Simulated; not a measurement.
# Ba2N: energy and stress against strain

Aim: for Ba2N, strain the cell along the Voigt pattern (0, 1, 0, 0, 0, 0).

Method: DFT PBEsol, scalar-relativistic, plane waves, PAW.

**1. The system as given**

It takes space group R-3m (No. 166, trigonal). The conventional cell has a = 3.991 Å, b = 3.991 Å, c = 22.079 Å, α = 90.00°, β = 90.00°, γ = 120.00°. Ba (site symmetry 3m) is surrounded by 3 N at 2.73 Å. N (site symmetry -3m) is surrounded by 6 Ba at 2.73 Å.

As a file:

```
Ba N
1.0
     1.99540    1.15204    7.35967
    -1.99540    1.15204    7.35967
     0.00000   -2.30409    7.35967
Ba N
2 1
Direct
  0.26690 0.26690 0.26690
  0.73310 0.73310 0.73310
  0.00000 0.00000 0.00000
```

The cell is taken as given, not relaxed at this level.

**2. Zero of the scan**

The input, input.yaml:

```yaml
crystal:
  lattice:
    - [1.9953990947, 1.1520442045, 7.35967]
    - [-1.9953990947, 1.1520442045, 7.35967]
    - [0.0, -2.3040884089, 7.35967]
  atoms:
    - { symbol: Ba, position: [0.2669, 0.2669, 0.2669] }
    - { symbol: Ba, position: [0.7331, 0.7331, 0.7331] }
    - { symbol: "N", position: [0.0, 0.0, 0.0] }
basis:
  ecutwfc: 420
kpoints:
  mp_grid: { grid: [12, 12, 12] }
hamiltonian:
  xc: pbesol
scf:
  occupations: { method: gaussian, width: 0.15 }
output:
  forces: true
  stress: true
  eigenvalues: true
  write_density: true
  write_potential: true
  elf: true
  volumetric_format: npy
```

On the command line:

```bash
$ dft run input.yaml --threads 1 --pin off --max-ram 2560MiB --backend cpu --events-out ev --progress --plain --runs-dir out
```

Log:

```text
Warning: RAYON_NUM_THREADS=1 ignored (pool sized by the plan → 1); use --threads N
basis.fft_grid_basis auto: the FFT boxes are laid along the combinations [[1, -1, 0], [0, 1, 0], [0, -1, 1]] of the cell's own vectors, 3.991, 7.712 and 3.991 Å long. The dense box has 27×54×27 points. Along the cell's own vectors, as sized, it would have 54×54×54, 4.00 times as many. Of the 12 symmetry operations that the crystal satisfies within crystal.symmetry.tolerance (time reversal apart; of a slab, those that keep its plane) the dense box along the cell's own vectors carries 12, and the one as laid loses 8 of those. basis.fft_grid_basis: typed keeps the cell's own vectors: state it where this run's energies or levels are differenced outside the engine with another run's, or held beside a run that keeps those vectors. Those combinations have planes normal to reciprocal vector 3, as the cell's own vectors have. Each planar average written beside output.write_density, output.write_potential has a row for each plane of the box: 27. The volumetric files lie along those combinations, not along the cell's own vectors: a cube or XSF file states them, and fields.json those of NumPy files.
Engine: dft, aarch64-unknown-linux-gnu
Pseudopotentials: kind: paw
Pseudopotential: Ba, paw, valence charge 10, recommended cutoff 420 eV (normal), Ba.paw
Pseudopotential: N, paw, valence charge 5, recommended cutoff 420 eV (normal), N.paw
Functional definition: PBEsol
  exchange = pbesol_x
  correlation = pbesol_c
Crystal: 3 atoms, lattice volume = 101.510 Å³
Basis set: ecut = 420 eV, 1987 PW (Γ), FFT grids on a1−a2, a2, −a2+a3, exchange–correlation on 54×108×54 points (8 copies of the dense FFT grid, shifted against one another)
Bands: 17, of which v1, the nominal top of the filled ones, is band 13 counted from 1 (12 counted from 0)
Symmetry: 12 space group operations
Space group: R-3m (ITA 166), of the structure as read, at distance tolerance 4.7e-5 Å
k-points: 189 of 1728
Non-local potential: Ba, projectors of the file, l = 0: 3, l = 1: 2, l = 2: 2, l = 3: 2
Non-local potential: N, projectors of the file, l = 0: 2, l = 1: 2, l = 2: 1
PAW form: soft (Blöchl's): semilocal exchange-correlation on the pseudo side does not see the compensation charge
PAW frozen core: Ba, regenerated for the run's functional, and the local potential with it (the file was generated under x = pbe(κ = 0.804, μ = 0.2195149727645171), c = pbe(β = 0.06672455060314922))
PAW frozen core: N, regenerated for the run's functional, and the local potential with it (the file was generated under x = pbe(κ = 0.804, μ = 0.2195149727645171), c = pbe(β = 0.06672455060314922))
PAW one-centre angular grid: Ba, 194 points (default); XC on 64 Gauss nodes
PAW one-centre angular grid: N, 110 points (default); XC on 64 Gauss nodes
Initial density: superposition of atomic densities (neutral atoms: chi_scale 0, normalization atom), corrected by the library's trained network
Initial wavefunctions: pseudopotential atomic-orbital guess
Functional: x = pbesol(κ = 0.804, μ = 0.12345679012345678), c = pbesol(β = 0.046)
SCF iter   1: F=—  HF=-12105.337278 eV  |F-HF|=—  |Δ(HF+E_count)|=         —  Δρ=1.29e-2  dr2=2.79e-1  ethr=1.77e-3  ⟨swp⟩=6.6  Hψ=19156  notcnv=0
preconditioner: auto → Kerker (q_TF=auto, 2.160 Å⁻¹)  [metal: Δε(μ)=0.002 eV  Ē_g=10.916 eV  σ=0.150 eV  W_gap=0.01  n_scr=22 (ndim 8)  ℏωp=16.9 eV  f_vac=0.000  D(μ)=2.22/eV (n_scr^D=16)]
SCF iter   2: F=—  HF=-12105.299988 eV  |F-HF|=—  |Δ(HF+E_count)|=   3.73e-2  Δρ=5.92e-3  dr2=3.26e-2  ethr=1.12e-3  ⟨swp⟩=2.1  Hψ=6232  notcnv=0  defer=5
SCF iter   3: F=—  HF=-12105.294346 eV  |F-HF|=—  |Δ(HF+E_count)|=   5.64e-3  Δρ=1.16e-3  dr2=2.26e-3  ethr=1.30e-4  ⟨swp⟩=2.0  Hψ=3939  notcnv=0  defer=5
SCF iter   4: F=—  HF=-12105.294278 eV  |F-HF|=—  |Δ(HF+E_count)|=   6.76e-5  Δρ=2.61e-4  dr2=1.89e-4  ethr=9.03e-6  ⟨swp⟩=2.7  Hψ=4876  notcnv=0  defer=5
SCF iter   5: F=—  HF=-12105.294278 eV  |F-HF|=—  |Δ(HF+E_count)|=   5.30e-7  Δρ=8.19e-5  dr2=1.15e-5  ethr=7.54e-7  ⟨swp⟩=2.0  Hψ=3696  notcnv=0  defer=5
SCF iter   6: F=—  HF=-12105.294285 eV  |F-HF|=—  |Δ(HF+E_count)|=   7.06e-6  Δρ=2.34e-5  dr2=9.93e-7  ethr=4.60e-8  ⟨swp⟩=2.3  Hψ=4514  notcnv=0  defer=5
SCF iter   7: F=-12105.294285 eV  HF=-12105.294285 eV  |F-HF|=1.13e-9  |Δ(HF+E_count)|=   6.91e-8  Δρ=4.96e-6  dr2=3.68e-8  ethr=4.00e-10  ⟨swp⟩=10.3  Hψ=26938  notcnv=0
SCF 1 converged in 7 iterations: F = -12105.294285 eV  dr2 = 3.68e-8
SCF converged after 7 iterations
Free energy (F): -12105.294285 eV
Harris-Foulkes:  -12105.294285 eV  (|F-HF|=1.13e-9)
Internal energy: -12105.270082 eV  (E = F + TS)
E sigma→0 (E₀):  -12105.282183 eV
Entropy (-TS):   -0.024203 eV (-8.068 meV/atom)
Fermi energy:    8.047163 eV
--- Per-component energies (eV) ---
  E_band       = -105.318516
  E_kinetic    = 465.754347
  E_local      = -1192.270361  (includes V_loc(G=0)·N_el)
  E_nonlocal   = 163.269406
  E_hartree    = 448.847002
  E_xc         = -393.390375
  E_vxc        = -347.516289  (∫ρ·V_xc dr)
  E_paw        = -10402.849504  (= ΣΔE_a)
  E_vpaw       = -92.250014  (= ΣTr[D̂ρ^β])
  E_aug_tail   = 0.000082  (compensation charges beyond the density's cutoff)
  E_ewald      = -1194.961643
  E_core_change = 0.330965  (= ΣΔE_core)
  E_smearing   = -0.024203  (= −TS)
  E_closure    = 0.000000  (closes the sum)
  Σ components = -12105.294285   (vs F -12105.294285, Δ=0.00e0)
--- Forces (eV/Å), atoms counted from 1 ---
  atom   1  Ba    -0.00000000     0.00000000     0.07527892
  atom   2  Ba    -0.00000000    -0.00000000    -0.07527892
  atom   3  N     -0.00000000     0.00000000     0.00000000
  max |Σ_I F_I| component: 2.89e-18 eV/Å
--- Stress (GPa, compression-positive) ---
       -1.103974       0.000000       0.000000
        0.000000      -1.103974       0.000000
        0.000000       0.000000       0.112059
  P = ⅓ Tr σ = -0.6986 GPa (-6.986 kbar)
--- Band table (eV; the first three rows and the last of 189) ---
  k-point 0: bands = ["-20.0400", "-19.8453", "-6.5861", "-4.7953", "-4.7953", "-4.7052", "-4.6646", "-4.6646", "-3.0128", "5.1577", "5.9580", "5.9580", "6.5209", "9.8022", "10.0070", "10.4670", "10.4670"]
  k-point 1: bands = ["-20.0289", "-19.8402", "-6.5733", "-4.9144", "-4.8268", "-4.7645", "-4.6831", "-4.6684", "-2.9594", "5.2823", "5.7841", "5.9953", "6.8362", "9.6766", "9.9072", "10.4150", "10.5661"]
  k-point 2: bands = ["-19.9978", "-19.8266", "-6.5508", "-5.1826", "-4.9565", "-4.9029", "-4.6878", "-4.6840", "-2.8756", "5.5031", "5.7626", "6.0887", "7.2970", "9.1960", "10.0079", "10.3122", "10.8339"]
  k-point 188: bands = ["-20.0349", "-19.8508", "-6.5270", "-4.8358", "-4.7904", "-4.7904", "-4.6698", "-4.6698", "-2.9469", "5.0594", "5.9646", "5.9646", "7.3444", "8.4708", "10.1906", "10.5478", "10.5478"]
```

Wall time 25 s (1 thread of Arm Neoverse V1, shared host); peak memory 0.52 GiB.

The maps below are laid out on this run's own conventional cell (a, b, c = 3.991, 3.991, 22.079 Å).

Density in a lattice plane of the grid's cell (edges 3.99 and 22.08 Å, at 0.000 of the third edge), which holds Ba and N.

Ten even steps from ' ' (0.02 e/Å³) to '@' (3.46 e/Å³):
```
            
            
            
            
::--      --
--::      ::
            
      ..    
            
            
            
      ..    
            
--::      ::
::--      --
            
            
            
            
@@--      --
```
Columns run along the first of these edges and rows up along the second, over one cell in 6 and 20 even steps from the bottom left corner. Atoms in the plane (fractional): Ba at (0.00, 0.27), Ba at (0.00, 0.73), N at (0.00, 0.00).

ELF in the same plane.

Ten even steps from ' ' (0.01) to '@' (0.88):
```
##--::##::--
    ::**::  
====::::::==
::..  ::  ..
::@@==  ==@@
@@%%..==..%%
    ::::::  
    ==**==  
..  ......  
##**==--==**
..  ......  
    ==**==  
    ::::::  
@@%%..==..%%
::@@==  ==@@
::..  ::  ..
====::::::==
    ::**::  
##--::##::--
  @@--  --@@
```
Columns run along the first of these edges and rows up along the second, over one cell in 6 and 20 even steps from the bottom left corner. Atoms in the plane (fractional): Ba at (0.00, 0.27), Ba at (0.00, 0.73), N at (0.00, 0.00).

Both are smooth fields of the valence electrons: close to the nuclei they are not physical.

Outside the cores ELF peaks at 0.83 in the shell around N, 0.7 Å from N; 0.69 between the atoms, 3.2 Å from Ba.

Reference values: F = -12105.2943 eV; pressure -0.70 GPa; largest force 0.075 eV/Å; gap on the mesh none (metal).

**3. Next: energy and stress against strain**

The cell is strained by ε times the Voigt pattern (0, 1, 0, 0, 0, 0) (xx, yy, zz, yz, xz, xy; engineering shear), with fractional coordinates fixed (clamped ions). The stress on the pattern is the sum of the stress components weighted by it, tension positive.

**4. At ε = -0.0200**

The input, input.yaml:

```yaml
crystal:
  lattice:
    - [1.9953990947, 1.1290033204, 7.35967]
    - [-1.9953990947, 1.1290033204, 7.35967]
    - [0.0, -2.2580066407, 7.35967]
  atoms:
    - { symbol: Ba, position: [0.2669, 0.2669, 0.2669] }
    - { symbol: Ba, position: [0.7331, 0.7331, 0.7331] }
    - { symbol: "N", position: [0.0, 0.0, 0.0] }
basis:
  ecutwfc: 420
kpoints:
  mp_grid: { grid: [12, 12, 12] }
hamiltonian:
  xc: pbesol
scf:
  occupations: { method: gaussian, width: 0.15 }
output:
  forces: true
  stress: true
  eigenvalues: true
```

On the command line:

```bash
$ dft run input.yaml --threads 1 --pin off --max-ram 2560MiB --backend cpu --events-out ev --progress --plain --runs-dir out
```

Log, cut to the lines that bear on the results:

```text
Warning: RAYON_NUM_THREADS=1 ignored (pool sized by the plan → 1); use --threads N
[...]
[... 4 set-up lines as earlier in the session ...]
[...]
Crystal: 3 atoms, lattice volume = 99.480 Å³
Basis set: ecut = 420 eV, 1971 PW (Γ), FFT grids on a1−a3, a2−a3, a3, exchange–correlation on 54×54×108 points (8 copies of the dense FFT grid, shifted against one another)
Bands: 17, of which v1, the nominal top of the filled ones, is band 13 counted from 1 (12 counted from 0)
Symmetry: 4 space group operations
Space group: C2/m (ITA 12), of the structure as read, at distance tolerance 4.6e-5 Å
k-points: 476 of 1728
[...]
SCF iter   1: F=—  HF=-12105.347073 eV  |F-HF|=—  |Δ(HF+E_count)|=         —  Δρ=1.34e-2  dr2=2.89e-1  ethr=1.77e-3  ⟨swp⟩=6.6  Hψ=48329  notcnv=0
[...]
SCF iter   7: F=-12105.301828 eV  HF=-12105.301828 eV  |F-HF|=3.74e-8  |Δ(HF+E_count)|=   9.58e-9  Δρ=5.30e-6  dr2=8.39e-8  ethr=4.00e-10  ⟨swp⟩=4.2  Hψ=37150  notcnv=0
[...]
SCF converged after 7 iterations
Free energy (F): -12105.301828 eV
[...]
E sigma→0 (E₀):  -12105.289832 eV
Entropy (-TS):   -0.023993 eV (-7.998 meV/atom)
Fermi energy:    8.239701 eV
[...]
--- Forces (eV/Å), atoms counted from 1 ---
  atom   1  Ba     0.00000000    -0.01142788     0.00259586
  atom   2  Ba    -0.00000000     0.01142788    -0.00259586
  atom   3  N     -0.00000000     0.00000000    -0.00000000
[...]
--- Stress (GPa, compression-positive) ---
       -0.664923      -0.000000       0.000000
       -0.000000      -0.072776       0.065532
        0.000000       0.065532       0.483901
  P = ⅓ Tr σ = -0.0846 GPa (-0.846 kbar)
--- Band table (eV; the first three rows and the last of 476) ---
  k-point 0: bands = ["-19.8206", "-19.6157", "-6.4509", "-4.5444", "-4.5229", "-4.4648", "-4.4152", "-4.3917", "-2.7620", "5.3106", "6.0798", "6.1649", "6.7367", "9.9500", "10.2150", "10.5946", "10.8253"]
[...]
```

Wall time 46 s (1 thread of Arm Neoverse V1, shared host); peak memory 0.84 GiB.

**5. At ε = 0.0150**

input.yaml: that of step 4 with these lines changed.

```diff
@@ -2,5 +2,5 @@
   lattice:
-    - [1.9953990947, 1.1290033204, 7.35967]
-    - [-1.9953990947, 1.1290033204, 7.35967]
-    - [0.0, -2.2580066407, 7.35967]
+    - [1.9953990947, 1.1693248676, 7.35967]
+    - [-1.9953990947, 1.1693248676, 7.35967]
+    - [0.0, -2.338649735, 7.35967]
   atoms:
```

On the command line:

```bash
$ dft run input.yaml --threads 1 --pin off --max-ram 2560MiB --backend cpu --events-out ev --progress --plain --runs-dir out
```

Log, cut to the lines that bear on the results:

```text
Warning: RAYON_NUM_THREADS=1 ignored (pool sized by the plan → 1); use --threads N
[...]
[... 4 set-up lines as earlier in the session ...]
[...]
Crystal: 3 atoms, lattice volume = 103.033 Å³
Basis set: ecut = 420 eV, 2009 PW (Γ), FFT grids on a1−a2, a1−a3, a1, exchange–correlation on 54×54×108 points (8 copies of the dense FFT grid, shifted against one another)
Bands: 17, of which v1, the nominal top of the filled ones, is band 13 counted from 1 (12 counted from 0)
[... 1 set-up line as earlier in the session ...]
Space group: C2/m (ITA 12), of the structure as read, at distance tolerance 4.7e-5 Å
k-points: 476 of 1728
[...]
SCF iter   1: F=—  HF=-12105.321453 eV  |F-HF|=—  |Δ(HF+E_count)|=         —  Δρ=1.26e-2  dr2=2.71e-1  ethr=1.77e-3  ⟨swp⟩=6.6  Hψ=48451  notcnv=0
[...]
SCF iter   7: F=-12105.280336 eV  HF=-12105.280336 eV  |F-HF|=4.33e-9  |Δ(HF+E_count)|=   5.37e-9  Δρ=5.68e-6  dr2=4.77e-8  ethr=4.00e-10  ⟨swp⟩=5.0  Hψ=46481  notcnv=0
[...]
SCF converged after 7 iterations
Free energy (F): -12105.280336 eV
[...]
E sigma→0 (E₀):  -12105.268232 eV
Entropy (-TS):   -0.024210 eV (-8.070 meV/atom)
Fermi energy:    7.905970 eV
[...]
--- Forces (eV/Å), atoms counted from 1 ---
  atom   1  Ba    -0.00000000     0.01557788     0.12628785
  atom   2  Ba     0.00000000    -0.01557788    -0.12628785
  atom   3  N      0.00000000     0.00000000     0.00000000
[...]
--- Stress (GPa, compression-positive) ---
       -1.398143       0.000000       0.000000
        0.000000      -1.824011      -0.080258
        0.000000      -0.080258      -0.141483
  P = ⅓ Tr σ = -1.1212 GPa (-11.212 kbar)
--- Band table (eV; the first three rows and the last of 476) ---
  k-point 0: bands = ["-20.2024", "-20.0151", "-6.6877", "-4.9952", "-4.9781", "-4.8843", "-4.8616", "-4.8464", "-3.1909", "5.0481", "5.8104", "5.8701", "6.3651", "9.6941", "9.8563", "10.2123", "10.3694"]
[...]
```

Wall time 49 s (1 thread of Arm Neoverse V1, shared host); peak memory 0.85 GiB.

**6. ε = -0.0100**

input.yaml: that of step 5 with these lines changed.

```diff
@@ -2,5 +2,5 @@
   lattice:
-    - [1.9953990947, 1.1693248676, 7.35967]
-    - [-1.9953990947, 1.1693248676, 7.35967]
-    - [0.0, -2.338649735, 7.35967]
+    - [1.9953990947, 1.1405237624, 7.35967]
+    - [-1.9953990947, 1.1405237624, 7.35967]
+    - [0.0, -2.2810475248, 7.35967]
   atoms:
```

On the command line:

```bash
$ dft run input.yaml --threads 1 --pin off --max-ram 2560MiB --backend cpu --events-out ev --progress --plain --runs-dir out
```

Log, cut to the lines that bear on the results:

```text
[...]
SCF converged after 7 iterations
Free energy (F): -12105.299694 eV
[...]
E sigma→0 (E₀):  -12105.287636 eV
Entropy (-TS):   -0.024116 eV (-8.039 meV/atom)
Fermi energy:    8.142798 eV
[...]
--- Forces (eV/Å), atoms counted from 1 ---
  atom   1  Ba     0.00000000    -0.00710055     0.03966355
  atom   2  Ba    -0.00000000     0.00710055    -0.03966355
  atom   3  N     -0.00000000    -0.00000000    -0.00000000
[...]
--- Stress (GPa, compression-positive) ---
       -0.891547      -0.000000       0.000000
       -0.000000      -0.599535       0.039088
        0.000000       0.039088       0.292813
  P = ⅓ Tr σ = -0.3994 GPa (-3.994 kbar)
--- Band table (eV; the first three rows and the last of 476) ---
  k-point 0: bands = ["-19.9307", "-19.7310", "-6.5184", "-4.6709", "-4.6599", "-4.5853", "-4.5409", "-4.5295", "-2.8894", "5.2332", "6.0182", "6.0599", "6.6276", "9.8755", "10.1099", "10.5312", "10.6434"]
[...]
```

It took 47 s on 1 thread of Arm Neoverse V1, shared host; peak memory 0.84 GiB.

**7. At ε = 0.0050**

input.yaml: that of step 6 with these lines changed.

```diff
@@ -2,5 +2,5 @@
   lattice:
-    - [1.9953990947, 1.1405237624, 7.35967]
-    - [-1.9953990947, 1.1405237624, 7.35967]
-    - [0.0, -2.2810475248, 7.35967]
+    - [1.9953990947, 1.1578044255, 7.35967]
+    - [-1.9953990947, 1.1578044255, 7.35967]
+    - [0.0, -2.315608851, 7.35967]
   atoms:
```

On the command line:

```bash
$ dft run input.yaml --threads 1 --pin off --max-ram 2560MiB --backend cpu --events-out ev --progress --plain --runs-dir out
```

Log, cut to the lines that bear on the results:

```text
Warning: RAYON_NUM_THREADS=1 ignored (pool sized by the plan → 1); use --threads N
[...]
[... 4 set-up lines as earlier in the session ...]
[...]
Crystal: 3 atoms, lattice volume = 102.017 Å³
Basis set: ecut = 420 eV, 1995 PW (Γ), FFT grids on a1−a2, a1−a3, a1, exchange–correlation on 54×54×108 points (8 copies of the dense FFT grid, shifted against one another)
Bands: 17, of which v1, the nominal top of the filled ones, is band 13 counted from 1 (12 counted from 0)
[... 2 set-up lines as earlier in the session ...]
k-points: 476 of 1728
[...]
SCF iter   1: F=—  HF=-12105.332792 eV  |F-HF|=—  |Δ(HF+E_count)|=         —  Δρ=1.28e-2  dr2=2.77e-1  ethr=1.77e-3  ⟨swp⟩=6.6  Hψ=48340  notcnv=0
[...]
SCF iter   7: F=-12105.290402 eV  HF=-12105.290402 eV  |F-HF|=1.87e-10  |Δ(HF+E_count)|=   5.40e-8  Δρ=5.05e-6  dr2=3.67e-8  ethr=4.00e-10  ⟨swp⟩=7.0  Hψ=45340  notcnv=0
[...]
SCF converged after 7 iterations
Free energy (F): -12105.290402 eV
[...]
E sigma→0 (E₀):  -12105.278290 eV
Entropy (-TS):   -0.024225 eV (-8.075 meV/atom)
Fermi energy:    7.999804 eV
[...]
--- Forces (eV/Å), atoms counted from 1 ---
  atom   1  Ba     0.00000000     0.00455132     0.09259191
  atom   2  Ba    -0.00000000    -0.00455132    -0.09259191
  atom   3  N      0.00000000     0.00000000     0.00000000
[...]
--- Stress (GPa, compression-positive) ---
       -1.205157       0.000000       0.000000
        0.000000      -1.348553      -0.023977
        0.000000      -0.023977       0.025251
  P = ⅓ Tr σ = -0.8428 GPa (-8.428 kbar)
--- Band table (eV; the first three rows and the last of 476) ---
  k-point 0: bands = ["-20.0943", "-19.9022", "-6.6199", "-4.8624", "-4.8567", "-4.7650", "-4.7311", "-4.7257", "-3.0731", "5.1207", "5.9081", "5.9284", "6.4684", "9.7659", "9.9563", "10.3808", "10.4347"]
[...]
```

It took 51 s on 1 thread of Arm Neoverse V1, shared host; peak memory 0.85 GiB.

**8. ε = 0.0200**

input.yaml: that of step 7 with these lines changed.

```diff
@@ -2,5 +2,5 @@
   lattice:
-    - [1.9953990947, 1.1578044255, 7.35967]
-    - [-1.9953990947, 1.1578044255, 7.35967]
-    - [0.0, -2.315608851, 7.35967]
+    - [1.9953990947, 1.1750850886, 7.35967]
+    - [-1.9953990947, 1.1750850886, 7.35967]
+    - [0.0, -2.3501701771, 7.35967]
   atoms:
```

On the command line:

```bash
$ dft run input.yaml --threads 1 --pin off --max-ram 2560MiB --backend cpu --events-out ev --progress --plain --runs-dir out
```

Log, cut to the lines that bear on the results:

```text
[...]
SCF converged after 7 iterations
Free energy (F): -12105.274199 eV
[...]
E sigma→0 (E₀):  -12105.262114 eV
Entropy (-TS):   -0.024171 eV (-8.057 meV/atom)
Fermi energy:    7.859485 eV
[...]
--- Forces (eV/Å), atoms counted from 1 ---
  atom   1  Ba    -0.00000000     0.02202620     0.14271863
  atom   2  Ba     0.00000000    -0.02202620    -0.14271863
  atom   3  N      0.00000000     0.00000000     0.00000000
[...]
--- Stress (GPa, compression-positive) ---
       -1.490112       0.000000       0.000000
        0.000000      -2.055224      -0.112325
        0.000000      -0.112325      -0.221655
  P = ⅓ Tr σ = -1.2557 GPa (-12.557 kbar)
--- Band table (eV; the first three rows and the last of 476) ---
  k-point 0: bands = ["-20.2561", "-20.0712", "-6.7216", "-5.0610", "-5.0381", "-4.9441", "-4.9255", "-4.9060", "-3.2484", "5.0125", "5.7626", "5.8415", "6.3142", "9.6585", "9.8069", "10.1299", "10.3365"]
[...]
```

Run time: 49 s. Hardware: 1 thread of Arm Neoverse V1, shared host; peak memory 0.86 GiB.

(Part 1 of 2 ends here.)
